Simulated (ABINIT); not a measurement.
Runs of ABINIT 10.8.3 (patched build) on TaF3. The structure is cubic, space group Pm-3m (No. 221). The conventional cell has a = 3.901 Å, b = 3.901 Å, c = 3.901 Å, α = 90.00°, β = 90.00°, γ = 90.00°. Ta (site symmetry m-3m) is surrounded by 6 F at 1.95 Å. Around F (site symmetry 4/mmm) lie 2 Ta at 1.95 Å. 

```tsv
level	gap on the mesh (eV)	pressure (GPa)
BLYP	none	28.0
WC	none	20.3
AM05	none	20.4
revPBE	none	27.6
r2SCAN	none	(a)
```

Alike in all rows: task band structure; potentials or basis JTH PAW PBE v2.0; no spin polarisation; cell as given; k mesh 7 × 7 × 7; cutoff (eV) 762; smearing fermi-dirac 0.05 eV.

Fill in the values left out.

(a) 21.2.

Caveats: the PAW data sets were made with another functional, which shifts forces and pressure a little; spin-orbit coupling is left out, which moves the levels of the heavy elements; the atomic spheres overlap; the pressure on the cell as given is tens of GPa (some runs).

A k mesh can miss the band edges, and the runs leave out spin-orbit coupling on Ta.

A gap of «none» marks a metal or a gap under the smearing width.

Time and hardware: 5 timed runs behind this (inputs of 4 atoms) needed 2.3 to 6.6 min of wall time each (median 2.9 min), on one thread of Arm Neoverse V1. Of these: WC band structure, 2.3 min; r2SCAN band structure, 6.6 min. Launch command: `abinit run.abi > log 2>&1`. This isn't a like-for-like benchmark. The hosts were shared, so the times are rough.
